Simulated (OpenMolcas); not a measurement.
**Er³⁺ among point charges: CASSCF levels and susceptibility**

Aim: the splitting of the states of Er³⁺ in the field of 8 point charges, its lowest levels with spin-orbit coupling and its magnetic susceptibility.

The numbers are computed with OpenMolcas 26.06 (state-averaged CASSCF, spin-orbit coupling by RASSI with atomic mean-field integrals), except any that are marked as measured or tabulated.

## (1) The atom as given

* Species: Er³⁺ (erbium, Z = 68, 65 electrons)
* Basis: ANO-RCC-VTZP [8s7p5d3f2g1h], 104 functions
* Scalar Hamiltonian: DKH2, point nucleus
* Inactive shells: 1s 2s 2p 3s 3p 3d 4s 4p 4d 5s 5p
* Active space: 11 electrons in 7 orbitals (4f)
* Some configurations of this space: 4f11
* Orbitals: optimised for the highest spin of each parity, averaged over all roots

The outer shells:

4f11
```
4f [↑↓][↑↓][↑↓][↑↓][↑ ][↑ ][↑ ]
```

The ion sits among 8 point charges of -1.5 e arranged as a square antiprism (D4d), 2.38 Å from the ion, with a polar angle of 61.9° against the regular 57.3°.

The work runs as a chain of OpenMolcas steps in one folder; each step below is one input file. Labels, J, g values, rates, χT and fits are worked out afterwards by a script from the matrices that RASSI stores.

## (2) One- and two-electron integrals

Input file a.inp:

```
&GATEWAY
Coord
1

Er 0.0 0.0 0.0
Basis=ANO-RCC-VTZP
Group=NoSym
NoMove
AngMom=0.0 0.0 0.0
AMFI
XField
8 Angstrom 0
1.939361 0.803309 1.121595 -1.500000
-0.803309 1.939361 1.121595 -1.500000
-1.939361 -0.803309 1.121595 -1.500000
0.803309 -1.939361 1.121595 -1.500000
1.939361 -0.803309 -1.121595 -1.500000
0.803309 1.939361 -1.121595 -1.500000
-1.939361 0.803309 -1.121595 -1.500000
-0.803309 -1.939361 -1.121595 -1.500000
&SEWARD
```

Command:

```
OMP_NUM_THREADS=1 MOLCAS_MEM=2252 MOLCAS_PROJECT=a pymolcas a.inp > a.log
```

Output:

```text
Basis set label: ER.ANO-RCC...8S7P5D3F2G1H.

      Electronic valence basis set:
      ------------------
      Associated Effective Charge  68.000000 au
      Associated Actual Charge     68.000000 au
      Nuclear Model: Point charge

      Shell  nPrim  nBasis  Cartesian Spherical Contaminant
         s      25       8        X
         p      22       7        X
         d      15       5                 X
         f      11       3                 X
         g       4       2                 X
         h       2       1                 X
                  Relativistic Douglas-Kroll-Hess integrals:
                    - DKH order of Hamiltonian: 2
                    - DKH order of Properties : 0
                  Atomic mean-field integrals
```

## (3) Reference wave functions, quartets, 35 roots

Input file a.inp:

```
&RASSCF
FileOrb=start.orb
Symmetry=1
Spin=4
nActEl=11 0 0
Inactive=27
Ras2=7
CIRoot=35 35 1
SDav=35
CIMx=300
Iter=120 100
PrWF=0.3
OrbListing=Nothing
MaxOrb=0
>>> COPY $Project.JobIph JOB001
```

Command:

```
OMP_NUM_THREADS=1 MOLCAS_MEM=2252 MOLCAS_PROJECT=a pymolcas a.inp > a.log
```

start.orb holds the contracted functions of the basis, ordered by shell, or the orbitals of the step before.

Output (excerpt; [...] marks lines left out):

```text
[...]
      Number of active orbitals                  7
[...]
      Spin quantum number                      1.5
[...]
      Active orbitals                            7
[...]
      Number of CSFs                            35
      Number of root(s) required                35
[...]
      Convergence after 12 iterations
[...]
      Natural orbitals and occupation numbers for root  1
      sym 1:   1.499987   1.499979   1.500021   2.000000   1.500013   1.499987   1.500013
      Natural orbitals and occupation numbers for root  2
      sym 1:   1.500013   1.500020   1.499980   2.000000   1.499987   1.500013   1.499987
      Natural orbitals and occupation numbers for root  3
      sym 1:   1.000000   1.500000   2.000000   2.000000   1.500000   1.500000   1.500000
::    RASSCF root number  1 Total energy: -13080.96875568
::    RASSCF root number  2 Total energy: -13080.96875568
::    RASSCF root number  3 Total energy: -13080.96771996
[...]
::    RASSCF root number 27 Total energy: -13080.83551142
::    RASSCF root number 28 Total energy: -13080.83551142
::    RASSCF root number 29 Total energy: -13080.83543955
::    RASSCF root number 30 Total energy: -13080.83543927
```

## (4) CASSCF: doublets, 112 roots

Input file a.inp:

```
&RASSCF
FileOrb=start.orb
Symmetry=1
Spin=2
nActEl=11 0 0
Inactive=27
Ras2=7
CIRoot=112 112 1
SDav=112
CIMx=300
Iter=120 100
PrWF=0.3
OrbListing=Nothing
MaxOrb=0
CIOnly
>>> COPY $Project.JobIph JOB002
```

Output (excerpt; [...] marks lines left out):

```text
[...]
      Number of active orbitals                  7
[...]
      Spin quantum number                      0.5
[...]
      Active orbitals                            7
[...]
      Number of CSFs                           112
      Number of root(s) required               112
[...]
      Natural orbitals and occupation numbers for root  1
      sym 1:   1.543047   1.552215   1.626819   1.626819   1.555838   1.552215   1.543047
      Natural orbitals and occupation numbers for root  2
      sym 1:   1.541866   1.563826   1.620563   1.585342   1.608427   1.538321   1.541655
      Natural orbitals and occupation numbers for root  3
      sym 1:   1.538321   1.541866   1.585342   1.620563   1.608427   1.563826   1.541655
::    RASSCF root number  1 Total energy: -13080.88515173
::    RASSCF root number  2 Total energy: -13080.88512902
::    RASSCF root number  3 Total energy: -13080.88512902
[...]
::    RASSCF root number 27 Total energy: -13080.84243107
::    RASSCF root number 28 Total energy: -13080.84243071
::    RASSCF root number 29 Total energy: -13080.84144568
::    RASSCF root number 30 Total energy: -13080.84144568
```

CIOnly: the orbitals of an earlier block are kept, and only the CI is solved.

## (5) RASSI: spin-orbit coupling between the states

Input file a.inp:

```
&RASSI
NrOfJobIphs=2 30 62
1 2 3 4 5 6 7 8 9 10 11 12 13 14 15 16 17 18 19 20 21 22 23 24 25 26 27
28 29 30
1 2 3 4 5 6 7 8 9 10 11 12 13 14 15 16 17 18 19 20 21 22 23 24 25 26 27
28 29 30 31 32 33 34 35 36 37 38 39 40 41 42 43 44 45 46 47 48 49 50 51
52 53 54 55 56 57 58 59 60 61 62
IphNames
JOB001
JOB002
EJob
SpinOrbit
DIPRint=1.0
SOCoupling=1000.0
Subsets=2
Property=9
'ANGMOM' 1 'ANGMOM' 2 'ANGMOM' 3 'MLTPL  1' 1 'MLTPL  1' 2 'MLTPL  1' 3
'AMFI' 1 'AMFI' 2 'AMFI' 3
SOProperty=3
'ANGMOM' 1 'ANGMOM' 2 'ANGMOM' 3
```

Output:

```text
SPIN-FREE ENERGIES:
  (Shifted by EMIN (a.u.) =     -13080.9687556805)

 SF State       Relative EMIN(au)   Rel lowest level(eV)    D:o, cm**(-1)      L_eff

     1             0.0000000000        0.0000000000              0.0000         6.0
     2             0.0000000000        0.0000000000              0.0000         6.0
     3             0.0010357234        0.0281834694            227.3150         6.0
     4             0.0010357234        0.0281834694            227.3150         6.0
     5             0.0020217934        0.0550158017            443.7324         6.0
     6             0.0020220994        0.0550241290            443.7995         6.0
     7             0.0025806300        0.0702225191            566.3828         6.0
     8             0.0025806300        0.0702225191            566.3828         6.0
     9             0.0027117750        0.0737911562            595.1658         6.0
    10             0.0027415900        0.0746024645            601.7095         6.0
    11             0.0027415900        0.0746024645            601.7095         6.0
    12             0.0027581711        0.0750536589            605.3486         6.0
    13             0.0027581716        0.0750536731            605.3487         6.0
    14             0.0835947481        2.2747289790          18346.9265         3.0
    31             0.0836039469        2.2749792914          18348.9454         5.0
    32             0.0836266646        2.2755974699          18353.9314         5.0
    33             0.0836266646        2.2755974699          18353.9314         5.0
    34             0.0836833875        2.2771409805          18366.3806         5.0
    35             0.0836833875        2.2771409805          18366.3806         5.0
    36             0.0837833893        2.2798621666          18388.3285         5.0
    37             0.0837833893        2.2798621666          18388.3285         5.0
    15             0.0839585648        2.2846289360          18426.7751         3.0
    16             0.0839585648        2.2846289360          18426.7751         3.0
    38             0.0840412473        2.2868788414          18444.9218         5.0
    39             0.0840420122        2.2868996552          18445.0896         5.0
    40             0.0845151677        2.2997748720          18548.9353         5.0
    41             0.0845151677        2.2997748720          18548.9353         5.0
    17             0.0852105797        2.3186979965          18701.5606         3.0
    18             0.0852105808        2.3186980270          18701.5608         3.0
    19             0.0852398869        2.3194954863          18707.9928         0.0
    20             0.0867552430        2.3607304255          19040.5750         3.0
    21             0.0867552430        2.3607304255          19040.5750         3.0
    42             0.1098184085        2.9883111299          24102.3547         4.0
    43             0.1099794537        2.9926933932          24137.7001         4.0
    44             0.1099794537        2.9926933932          24137.7001         4.0
    45             0.1105254697        3.0075512467          24257.5367         4.0
    46             0.1105254697        3.0075512467          24257.5367         4.0
    47             0.1116094685        3.0370483555          24495.4470         4.0
    48             0.1116094685        3.0370483555          24495.4470         4.0
    49             0.1132079748        3.0805459277          24846.2785         4.0
Eigenvalues of complex Hamiltonian:
   -----------------------------------
  (Shifted by EMIN (a.u.) =     -13080.9687556805)

 SO State       Relative EMIN(au)   Rel lowest level(eV)    D:o, cm**(-1)     J-value

     1            -0.0367359930        0.0000000000              0.0000         2.3
     2            -0.0367359930        0.0000000000              0.0000         2.3
     3            -0.0358601391        0.0238331984            192.2277         4.2
     4            -0.0358601391        0.0238331984            192.2277         4.2
     5            -0.0350199490        0.0466959373            376.6281         5.3
     6            -0.0350199490        0.0466959373            376.6281         5.3
     7            -0.0343708747        0.0643581466            519.0835         6.1
     8            -0.0343708747        0.0643581466            519.0835         6.1
     9            -0.0340050218        0.0743135109            599.3789         6.7
    10            -0.0340050218        0.0743135109            599.3789         6.7
    11            -0.0338400716        0.0788020357            635.5813         7.1
    12            -0.0338400716        0.0788020357            635.5813         7.1
    13            -0.0337948602        0.0800323018            645.5040         7.4
    14            -0.0337948602        0.0800323018            645.5040         7.4
    15            -0.0337940916        0.0800532156            645.6727         7.5
    16            -0.0337940916        0.0800532156            645.6727         7.5
    17            -0.0065073215        0.8225640559           6634.4265         2.1
    18            -0.0065073215        0.8225640559           6634.4265         2.1
    19            -0.0055784725        0.8478393252           6838.2853         3.8
    20            -0.0055784725        0.8478393252           6838.2853         3.8
    21            -0.0048501217        0.8676587589           6998.1398         4.9
    22            -0.0048501217        0.8676587589           6998.1398         4.9
    23            -0.0043462605        0.8813695214           7108.7246         5.6
    24            -0.0043462605        0.8813695214           7108.7246         5.6
    25            -0.0040555652        0.8892797440           7172.5248         6.0
    26            -0.0040555652        0.8892797440           7172.5248         6.0
    27            -0.0039168017        0.8930556908           7202.9799         6.3
    28            -0.0039168017        0.8930556908           7202.9799         6.3
    29            -0.0038657176        0.8944457608           7214.1916         6.5
    30            -0.0038657176        0.8944457608           7214.1916         6.5
    31             0.0124634378        1.3387847159          10798.0269         1.9
    32             0.0124634378        1.3387847159          10798.0269         1.9
    33             0.0133031496        1.3616344354          10982.3224         3.5
    34             0.0133031496        1.3616344354          10982.3224         3.5
    35             0.0138819908        1.3773855094          11109.3633         4.4
    36             0.0138819908        1.3773855094          11109.3633         4.4
    37             0.0142598127        1.3876665671          11192.2857         5.0
    38             0.0142598127        1.3876665671          11192.2857         5.0
    39             0.0144622636        1.3931755344          11236.7185         5.3
    40             0.0144622636        1.3931755344          11236.7185         5.3
    41             0.0145467696        1.3954750608          11255.2654         5.5
Weights of the five most important spin-orbit-free states for each spin-orbit state.

 SO State  Total energy (au)           Spin-free states, spin, and weights
 -------------------------------------------------------------------------------------------------------
    1        -0.036736       1 1.5  0.4881    2 1.5  0.4881   52 0.5  0.0118   51 0.5  0.0118   75 0.5  0.0001
    2        -0.036736       2 1.5  0.4881    1 1.5  0.4881   51 0.5  0.0118   52 0.5  0.0118   75 0.5  0.0001
    3        -0.035860       3 1.5  0.3854    4 1.5  0.3854    1 1.5  0.1030    2 1.5  0.1030   53 0.5  0.0107
    4        -0.035860       4 1.5  0.3854    3 1.5  0.3854    1 1.5  0.1030    2 1.5  0.1030   54 0.5  0.0107
    5        -0.035020       5 1.5  0.2990    6 1.5  0.2989    3 1.5  0.1743    4 1.5  0.1743    1 1.5  0.0153
    6        -0.035020       5 1.5  0.2990    6 1.5  0.2989    3 1.5  0.1743    4 1.5  0.1743    2 1.5  0.0153
    7        -0.034371       8 1.5  0.2301    7 1.5  0.2301    5 1.5  0.2167    6 1.5  0.2166    4 1.5  0.0411
    8        -0.034371       8 1.5  0.2301    7 1.5  0.2301    5 1.5  0.2167    6 1.5  0.2166    4 1.5  0.0411
    9        -0.034005       8 1.5  0.2377    7 1.5  0.2377   12 1.5  0.1741   13 1.5  0.1741    6 1.5  0.0728
   10        -0.034005       8 1.5  0.2377    7 1.5  0.2377   12 1.5  0.1741   13 1.5  0.1741    6 1.5  0.0728
   11        -0.033840      12 1.5  0.2425   13 1.5  0.2425   10 1.5  0.1278   11 1.5  0.1278    7 1.5  0.1080
   12        -0.033840      12 1.5  0.2425   13 1.5  0.2425   11 1.5  0.1278   10 1.5  0.1278    7 1.5  0.1080
```

These steps: 40 s of run time, 1 thread, shared host.

Spin-free states:

```tsv
state	degeneracy	E (cm-1)	free-ion L (%)
quartet	2	0	I (100)
quartet	2	227	I (100)
quartet	2	444	I (100)
quartet	2	566	I (100)
quartet	1	595	I (100)
quartet	2	602	I (100)
quartet	2	605	I (100)
quartet	1	18347	F (100)
doublet	1	18349	H (100)
doublet	2	18354	H (100)
doublet	2	18366	H (100)
doublet	2	18388	H (100)
quartet	2	18427	F (100)
doublet	2	18445	H (100)
doublet	2	18549	H (100)
quartet	2	18702	F (99)
quartet	1	18708	S (100)
quartet	2	19041	F (99)
doublet	1	24102	G (100)
doublet	2	24138	G (100)
doublet	2	24258	G (100)
doublet	2	24495	G (100)
doublet	2	24846	G (100)
doublet	2	26450	K (100)
```

With spin-orbit coupling:

| E (cm-1) | Degeneracy | 2S+1 | J | abs mJ (%) | g |
| --- | --- | --- | --- | --- | --- |
| 0.0 | 2 | 4 | 7.50 | 15/2 (100) | 0.00 0.00 17.96 |
| 192.2 | 2 | 4 | 7.50 | 13/2 (100) | 0.00 0.00 15.54 |
| 376.6 | 2 | 4 | 7.50 | 11/2 (100) | 0.00 0.00 13.13 |
| 519.1 | 2 | 4 | 7.50 | 9/2 (100) | 0.00 0.00 10.74 |
| 599.4 | 2 | 4 | 7.50 | 7/2 (100) | 0.00 0.00 8.36 |
| 635.6 | 2 | 4 | 7.50 | 5/2 (100) | 0.00 0.00 5.98 |
| 645.5 | 2 | 4 | 7.50 | 3/2 (100) | 0.00 0.00 3.59 |
| 645.7 | 2 | 4 | 7.50 | 1/2 (100) | 1.20 9.58 9.58 |
| 6634 | 2 | 4 | 6.50 | 13/2 (100) | 0.00 0.00 14.41 |
| 6838 | 2 | 4 | 6.50 | 11/2 (100) | 0.00 0.00 12.15 |
| 6998 | 2 | 4 | 6.50 | 9/2 (100) | 0.00 0.00 9.90 |
| 7109 | 2 | 4 | 6.50 | 7/2 (100) | 0.00 0.00 7.70 |
| 7173 | 2 | 4 | 6.50 | 5/2 (100) | 0.00 0.00 5.51 |
| 7203 | 2 | 4 | 6.50 | 3/2 (100) | 0.00 0.00 3.31 |
| 7214 | 2 | 4 | 6.50 | 1/2 (100) | 1.11 7.75 7.75 |
| 10798 | 2 | 4 | 5.50 | 11/2 (100) | 0.00 0.00 10.82 |
| 10982 | 2 | 4 | 5.50 | 9/2 (100) | 0.00 0.00 8.85 |
| 11109 | 2 | 4 | 5.50 | 7/2 (100) | 0.00 0.00 6.87 |
| 11192 | 2 | 4 | 5.50 | 5/2 (100) | 0.00 0.00 4.91 |
| 11237 | 2 | 4 | 5.50 | 3/2 (100) | 0.00 0.00 2.96 |
| 11255 | 2 | 4 | 5.50 | 1/2 (100) | 0.99 5.88 5.88 |
| 13620 | 2 | 4 | 4.50 | 9/2 (100) | 0.00 0.00 7.07 |
| 13794 | 2 | 4 | 4.50 | 7/2 (100) | 0.00 0.00 5.55 |
| 13929 | 2 | 4 | 4.50 | 5/2 (100) | 0.00 0.00 3.95 |

The table of states holds 24 of 51 computed; the rest, higher up, is left out. Principal g values are given for doublets only; a zero marks a field direction without first-order Zeeman splitting.

Powder χT (cm³ K/mol): 10.10 at 2 K, 10.13 at 5 K, 10.18 at 10 K, 10.28 at 20 K, 10.56 at 50 K, 10.89 at 100 K, 11.07 at 150 K, 11.18 at 200 K, 11.26 at 250 K, 11.31 at 300 K.

Stevens parameters of the J = 15/2 multiplet, 646 cm⁻¹ wide (cm⁻¹): B20 = -3.950e+00, B40 = -3.238e-03, B60 = 1.793e-05.

Orbitals of the lowest block (energies include the constant potential of the surroundings):

```tsv
shell	space	energy (hartree)	mean occupation	⟨r²⟩ (bohr²)
1s	inactive	-2118.4734	2.000	0.000535
2s	inactive	-359.6060	2.000	0.00875
2p	inactive	-318.6543	6.000	0.00712
3s	inactive	-81.5061	2.000	0.0577
3p	inactive	-68.7219	6.000	0.0580
3d	inactive	-52.2572	10.000	0.0487
4s	inactive	-15.9146	2.000	0.292
4p	inactive	-11.5918	6.000	0.329
4d	inactive	-5.5898	10.000	0.396
4f	RAS2		11.000	0.711
5s	inactive	-0.7670	2.000	1.77
5p	inactive	0.3843	6.000	2.38
```

## (6) What came out

| quantity | value |
| --- | --- |
| method | CASSCF |
| spin-free ground state | quartet, 2-fold in its orbital part |
| first state of the same spin within the active space | quartet at 227 cm⁻¹ |
| lowest level | 2-fold, g = 0.00, 0.00, 17.96 |
| next level | 192.2 cm⁻¹ |
| χT at 300 K | 11.31 cm³ K/mol |
| effective moment at 300 K | 9.51 μB |

In words: The spin-free ground state (quartet) comes to 100 % from free-ion I terms and keeps the highest spin of the shell. The doublets rest on orbitals optimised for another spin in at least one step, which raises them against the optimised states. Not all states of the active space went into the spin-orbit step. High states of lower spin are left out of the spin-orbit mixing, and CASSCF puts spin-flip levels too high. This is an electrostatic model: the charges have no orbitals.

Timing: the OpenMolcas run behind this took 40 s on one thread (processor not recorded).
